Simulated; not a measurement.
# BH₄InSSi: a spread of methods and bases, part 2 of 2

Gaussian basis; the settings change from run to run. Earlier steps stand in the parts before.

## Step 6: SPW92/def2-mTZVPP

Set apart from the defaults: atoms shaken by 0.03 Å.

The input, in.yaml:

```yaml
crystal:
  periodic: [false, false, false]
  atoms:
    - {symbol: S, position_ang: [-0.748000, 0.505515, -1.154468]}
    - {symbol: In, position_ang: [2.709950, 1.284009, -0.516133]}
    - {symbol: B, position_ang: [0.549879, 0.807880, 0.293236]}
    - {symbol: Si, position_ang: [-0.029295, -1.006341, 0.309006]}
    - {symbol: H, position_ang: [-2.007245, 0.588874, -0.536342]}
    - {symbol: H, position_ang: [0.178397, 1.587796, 1.182128]}
    - {symbol: H, position_ang: [0.680746, -2.006965, -0.533316]}
    - {symbol: H, position_ang: [-1.195891, -1.617874, 0.872427]}
basis:
  gaussian: {orbitals: def2-mTZVPP}
hamiltonian: {xc: {name: SPW92}}
```

Started as:

```sh
> dft run in.yaml --threads 2 --pin off --events-out ev --progress --plain --max-ram 4352MiB
```

Output:

```text
Functional definition: SPW92
  name "SPW92"
  cite "Dirac, Proc. Camb. Phil. Soc. 26, 376 (1930) doi:10.1017/S0305004100016108"
  cite "Slater, Phys. Rev. 81, 385 (1951) doi:10.1103/PhysRev.81.385"
  cite "Perdew & Wang, Phys. Rev. B 45, 13244 (1992) doi:10.1103/PhysRevB.45.13244"
  exchange = slater_x
  correlation = pw_c
1262 factors; their error is unknown
mean field evaluation 1: about -24532.5647 eV, gradient 5.7e1 eV
mean field evaluation 2: about -24482.9364 eV, gradient 1.1e2 eV
mean field evaluation 4: about -24541.7448 eV, gradient 1.5e1 eV
mean field evaluation 8: about -24542.6032 eV, gradient 1.4e-1 eV
mean field evaluation 16: about -24542.5793 eV, gradient 6.8e-5 eV
mean field -24542.57928738 eV, -901.9231532533 hartree, gradient 6.8e-5 eV, S^2 0.000000; 0 other end points of the search recorded, 0 dependent functions left out
reference -24542.57933170 eV, -901.9231548823 hartree; 30, 30 occupied and 99, 99 virtual orbitals, 1262 factors
Total energy: -24542.57933170 eV, -901.9231548823 hartree
```

Wall time 1.1 s (2 threads of Arm Neoverse V1, shared host).

## Step 7: wPBEh/def2-TZVPP

The input, in.yaml:

```yaml
crystal:
  periodic: [false, false, false]
  atoms:
    - {symbol: S, position_ang: [-0.809718, 0.510070, -1.119972]}
    - {symbol: In, position_ang: [2.715323, 1.277336, -0.511981]}
    - {symbol: B, position_ang: [0.525733, 0.821297, 0.302829]}
    - {symbol: Si, position_ang: [0.006489, -1.041766, 0.277234]}
    - {symbol: H, position_ang: [-2.026090, 0.550552, -0.516189]}
    - {symbol: H, position_ang: [0.175053, 1.577720, 1.164322]}
    - {symbol: H, position_ang: [0.700870, -2.070836, -0.543436]}
    - {symbol: H, position_ang: [-1.195560, -1.681374, 0.891393]}
basis:
  gaussian: {orbitals: def2-TZVPP}
hamiltonian: {xc: {name: wPBEh}}
output: {forces: true}
```

Launched as before.

Output:

```text
Functional definition: wPBEh
  name "wPBEh"
  cite "Heyd, Scuseria & Ernzerhof, J. Chem. Phys. 118, 8207 (2003) doi:10.1063/1.1564060"
  cite "Krukau, Vydrov, Izmaylov & Scuseria, J. Chem. Phys. 125, 224106 (2006) doi:10.1063/1.2404663"
  cite "Heyd & Scuseria, J. Chem. Phys. 120, 7274 (2004) doi:10.1063/1.1668634"
  cite "Ernzerhof & Perdew, J. Chem. Phys. 109, 3313 (1998) doi:10.1063/1.476928"
  cite "Perdew, Burke & Ernzerhof, Phys. Rev. Lett. 77, 3865 (1996) doi:10.1103/PhysRevLett.77.3865"
  parent pbe
  parameter a = 0.25
  parameter omega = 0.11/bohr
  exchange = wpbe_x - a*pbe_x_sr(omega) + a*exact_x_sr(omega)
  correlation = pbe_c
1492 factors; their error is unknown
109 factors; integrals over basis functions are off by at most 7.3e-7 eV
mean field evaluation 1: about -24614.9536 eV, gradient 4.6e1 eV
mean field evaluation 2: about -24595.4887 eV, gradient 8.2e1 eV
mean field evaluation 4: about -24621.5478 eV, gradient 4.2e0 eV
mean field evaluation 8: about -24621.6002 eV, gradient 1.1e-1 eV
mean field evaluation 16: about -24621.6758 eV, gradient 3.7e-4 eV
mean field -24621.67576369 eV, -904.8298951444 hartree, gradient 3.9e-5 eV, S^2 0.000000; 0 other end points of the search recorded, 0 dependent functions left out
the calculation of the forces begins
reference -24621.67581040 eV, -904.8298968608 hartree; 30, 30 occupied and 191, 191 virtual orbitals, 1492 factors
Total energy: -24621.67581040 eV, -904.8298968608 hartree
Atom 0 at    -0.809718     0.510070    -1.119972 Å, force    -0.040807     0.014829    -0.006750 eV/Å
Atom 1 at     2.715323     1.277336    -0.511981 Å, force     0.031511     0.014255    -0.001024 eV/Å
Atom 2 at     0.525733     0.821297     0.302829 Å, force    -0.009709     0.021557     0.028762 eV/Å
Atom 3 at     0.006489    -1.041766     0.277234 Å, force     0.005356    -0.031541     0.009876 eV/Å
Atom 4 at    -2.026090     0.550552    -0.516189 Å, force     0.004178    -0.001188    -0.013378 eV/Å
Atom 5 at     0.175053     1.577720     1.164322 Å, force     0.012928    -0.020900    -0.023892 eV/Å
Atom 6 at     0.700870    -2.070836    -0.543436 Å, force    -0.008103     0.002398     0.008658 eV/Å
Atom 7 at    -1.195560    -1.681374     0.891393 Å, force     0.004645     0.000591    -0.002251 eV/Å
Dipole moment:    -0.187075    -0.082705     0.009209 e Å
```

Wall time 9 s (2 threads of Arm Neoverse V1, shared host); peak memory 0.69 GiB.

Largest force 0.044 eV/Å, dipole 0.98 D.

## Step 8: rPW86-PBE/STO-3G

Changes to in.yaml since step 7:

```diff
@@ -12,4 +12,4 @@
 basis:
-  gaussian: {orbitals: def2-TZVPP}
-hamiltonian: {xc: {name: wPBEh}}
+  gaussian: {orbitals: STO-3G}
+hamiltonian: {xc: {name: rPW86-PBE}}
 output: {forces: true}
```

Launched as before.

Output:

```text
Functional definition: rPW86-PBE
  name "rPW86-PBE"
  cite "Murray, Lee & Langreth, J. Chem. Theory Comput. 5, 2754 (2009) doi:10.1021/ct900365q"
  cite "Perdew, Burke & Ernzerhof, Phys. Rev. Lett. 77, 3865 (1996) doi:10.1103/PhysRevLett.77.3865"
  parent pbe
  exchange = rpw86_x
  correlation = pbe_c
682 factors; integrals over basis functions are off by at most 1.6e-4 eV
mean field evaluation 1: about -173970.9464 eV, gradient 2.5e1 eV
mean field evaluation 2: about -173968.6579 eV, gradient 3.2e1 eV
mean field evaluation 4: about -173973.3283 eV, gradient 1.6e0 eV
mean field evaluation 8: about -173973.2855 eV, gradient 2.6e-2 eV
mean field evaluation 16: about -173966.6137 eV, gradient 1.4e1 eV
mean field -173973.28550139 eV, -6393.4003188479 hartree, gradient 1.9e-5 eV, S^2 0.000000; 1 other end points of the search recorded, 0 dependent functions left out
the calculation of the forces begins
reference -173973.28558517 eV, -6393.4003219265 hartree; 44, 44 occupied and 10, 10 virtual orbitals, 682 factors
Total energy: -173973.28558517 eV, -6393.4003219265 hartree
Atom 0 at    -0.809718     0.510070    -1.119972 Å, force     0.610315    -0.291471    -0.961092 eV/Å
Atom 1 at     2.715323     1.277336    -0.511981 Å, force    -1.681959    -0.338177     0.595963 eV/Å
Atom 2 at     0.525733     0.821297     0.302829 Å, force     1.898700     0.982805     0.016459 eV/Å
Atom 3 at     0.006489    -1.041766     0.277234 Å, force     0.084125    -0.490238     0.287351 eV/Å
Atom 4 at    -2.026090     0.550552    -0.516189 Å, force    -0.804644     0.213523     0.611656 eV/Å
Atom 5 at     0.175053     1.577720     1.164322 Å, force    -0.054344    -0.578271    -0.409649 eV/Å
Atom 6 at     0.700870    -2.070836    -0.543436 Å, force    -0.413191     0.346513     0.216266 eV/Å
Atom 7 at    -1.195560    -1.681374     0.891393 Å, force     0.360997     0.155317    -0.356956 eV/Å
Dipole moment:    -0.364312    -0.213281    -0.102185 e Å
```

Run time: 3.3 s. Hardware: 2 threads of Arm Neoverse V1, shared host.

Largest force 2.138 eV/Å, dipole 2.09 D.

## Step 9: PBE/def2-mTZVPP

Set apart from the defaults: a grid of angular degree 47, finite nuclei.

Changes to in.yaml since step 8:

```diff
@@ -12,4 +12,4 @@
 basis:
-  gaussian: {orbitals: STO-3G}
-hamiltonian: {xc: {name: rPW86-PBE}}
+  gaussian: {orbitals: def2-mTZVPP, final_grid: {core_spheres: 20, valence_spheres: 16, degree: 47}, nuclear_model: gaussian}
+hamiltonian: {xc: {name: PBE}}
 output: {forces: true}
```

The command is unchanged.

Output:

```text
Functional definition: PBE
  name "PBE"
  cite "Perdew, Burke & Ernzerhof, Phys. Rev. Lett. 77, 3865 (1996) doi:10.1103/PhysRevLett.77.3865"
  parent pbe
  parameter kappa = 0.804
  parameter beta = 0.06672455060314922
  exchange = pbe_x(kappa = kappa, mu = beta*pi^2/3)
  correlation = pbe_c(beta = beta)
1262 factors; their error is unknown
mean field evaluation 1: about -24609.4145 eV, gradient 5.4e1 eV
mean field evaluation 2: about -24563.1562 eV, gradient 1.0e2 eV
mean field evaluation 4: about -24617.9092 eV, gradient 1.3e1 eV
mean field evaluation 8: about -24618.5878 eV, gradient 1.3e-1 eV
mean field evaluation 16: about -24618.5627 eV, gradient 4.0e-4 eV
mean field -24618.56265882 eV, -904.7154906507 hartree, gradient 5.8e-5 eV, S^2 0.000000; 0 other end points of the search recorded, 0 dependent functions left out
the calculation of the forces begins
reference -24618.56270670 eV, -904.7154924099 hartree; 30, 30 occupied and 99, 99 virtual orbitals, 1262 factors
Total energy: -24618.56270670 eV, -904.7154924099 hartree
Atom 0 at    -0.809718     0.510070    -1.119972 Å, force     0.091953     0.147451    -0.521923 eV/Å
Atom 1 at     2.715323     1.277336    -0.511981 Å, force     0.184720     0.049462    -0.038118 eV/Å
Atom 2 at     0.525733     0.821297     0.302829 Å, force     0.110135     0.129275     0.052743 eV/Å
Atom 3 at     0.006489    -1.041766     0.277234 Å, force     0.170415    -0.237118     0.268349 eV/Å
Atom 4 at    -2.026090     0.550552    -0.516189 Å, force    -0.420362     0.027830     0.174069 eV/Å
Atom 5 at     0.175053     1.577720     1.164322 Å, force    -0.035907     0.078669     0.115267 eV/Å
Atom 6 at     0.700870    -2.070836    -0.543436 Å, force     0.060034    -0.115208    -0.102416 eV/Å
Atom 7 at    -1.195560    -1.681374     0.891393 Å, force    -0.160988    -0.080361     0.052029 eV/Å
Dipole moment:    -0.201179    -0.075532    -0.005755 e Å
```

Wall time 4.1 s (2 threads of Arm Neoverse V1, shared host).

Largest force 0.550 eV/Å, dipole 1.03 D.

## Step 10: PBE0-DH/x2c-TZVPPall

Set apart from the defaults: the search for lower states set to off.

Changes to in.yaml since step 9:

```diff
@@ -12,4 +12,4 @@
 basis:
-  gaussian: {orbitals: def2-mTZVPP, final_grid: {core_spheres: 20, valence_spheres: 16, degree: 47}, nuclear_model: gaussian}
-hamiltonian: {xc: {name: PBE}}
-output: {forces: true}
+  gaussian: {orbitals: x2c-TZVPPall}
+hamiltonian: {xc: {name: PBE0-DH}}
+scf: {lower_state_search: off}
```

Same command.

Output:

```text
Functional definition: PBE0-DH
  name "PBE0-DH"
  cite "Brémond & Adamo, J. Chem. Phys. 135, 024106 (2011) doi:10.1063/1.3604569"
  cite "Perdew, Burke & Ernzerhof, Phys. Rev. Lett. 77, 3865 (1996) doi:10.1103/PhysRevLett.77.3865"
  parameter a = 1/2
  parameter c = 1/8
  exchange = (1 - a)*pbe_x + a*exact_x
  correlation = (1 - c)*pbe_c + c*(mp2_os + mp2_ss)
these checks for a lower state are left out or cut short: stability, starts, cluster_reference, orbital_swaps, neighbouring_geometries, increment
1582 factors; integrals over basis functions are off by at most 1.0e-3 eV
mean field evaluation 1: about -179502.4979 eV, gradient 3.3e1 eV
mean field evaluation 2: about -179502.5703 eV, gradient 3.3e1 eV
mean field evaluation 4: about -179506.0828 eV, gradient 2.9e0 eV
mean field evaluation 8: about -179506.1082 eV, gradient 2.7e-1 eV
mean field evaluation 16: about -179506.1085 eV, gradient 4.7e-4 eV
mean field -179506.10845314 eV, -6596.7278120425 hartree, gradient 7.1e-6 eV, S^2 0.000000; 0 other end points of the search recorded, 0 dependent functions left out
29 core orbitals not correlated: weight in the atoms' cores, before any rotation towards them, 1.000 or more for the frozen orbitals, at most 0.000 for the correlated occupied ones
reference -179506.10847459 eV, -6596.7278128309 hartree; 15, 15 occupied and 187, 187 virtual orbitals, 1582 factors
second order -24.18308029 eV of doubles, -0.00000000 eV of singles
Total energy: -179509.13135963 eV, -6596.8389018069 hartree
Relativity: scalar
Checks for a lower state left out: stability, starts, cluster_reference, orbital_swaps, neighbouring_geometries, increment
```

It took 9 s on 2 threads of Arm Neoverse V1, shared host; peak memory 0.6 GiB.

## Step 11: The runs in one table

| level | charge | multiplicity | geometry | functions | energy (eV) | time |
| --- | --- | --- | --- | --- | --- | --- |
| B97/def2-TZVP | 1 | 2 | shaken | 179 | -24619.976 | 59 s |
| RPBE/def2-TZVPD | 0 | 1 | shaken | 218 | -24627.621 | 28 s |
| SVWN5/def2-SVPD | 0 | 1 | shaken | 135 | -24534.382 | 2.2 s |
| HSE06/def2-TZVPP | 0 | 1 | relaxed | 221 | -24620.489 | 8.5 s |
| SPW92/def2-mTZVPP | 0 | 1 | shaken | 129 | -24542.579 | 1.1 s |
| wPBEh/def2-TZVPP | 0 | 1 | relaxed | 221 | -24621.676 | 9 s |
| rPW86-PBE/STO-3G | 0 | 1 | relaxed | 54 | -173973.286 | 3.3 s |
| PBE/def2-mTZVPP | 0 | 1 | relaxed | 129 | -24618.563 | 4.1 s |
| PBE0-DH/x2c-TZVPPall | 0 | 1 | relaxed | 231 | -179509.131 | 9 s |

## Step 12: Summary of results

The summary covers parts 1 to 2.

| quantity | value |
| --- | --- |
| runs | 9 |
| quickest | SPW92/def2-mTZVPP, 1.1 s |
| slowest | B97/def2-TZVP, 59 s |
| spread of total energies, same state and geometry | 154890.6 eV |
| dipole, same state and geometry | 0.98 to 2.09 D |

What this shows: Run time spans a factor of 51, from SPW92/def2-mTZVPP to B97/def2-TZVP. The jobs differ in tasks and options as well as level. The totals spread over 154891 eV; they can't be compared across methods or bases. Some of these runs are scalar-relativistic and others not, which shifts the totals of all-electron atoms past neon by eV; core potentials, where a basis has them, take the core out of the total altogether. At the PBE0-D4/def2-TZVP geometry and in the same state, runs without warnings or point charges leave forces up to 2.14 eV/Å (rPW86-PBE/STO-3G), against 13.2 eV/Å where the atoms were moved. At that geometry and state the dipole changes by 112 % between the lowest and highest value.
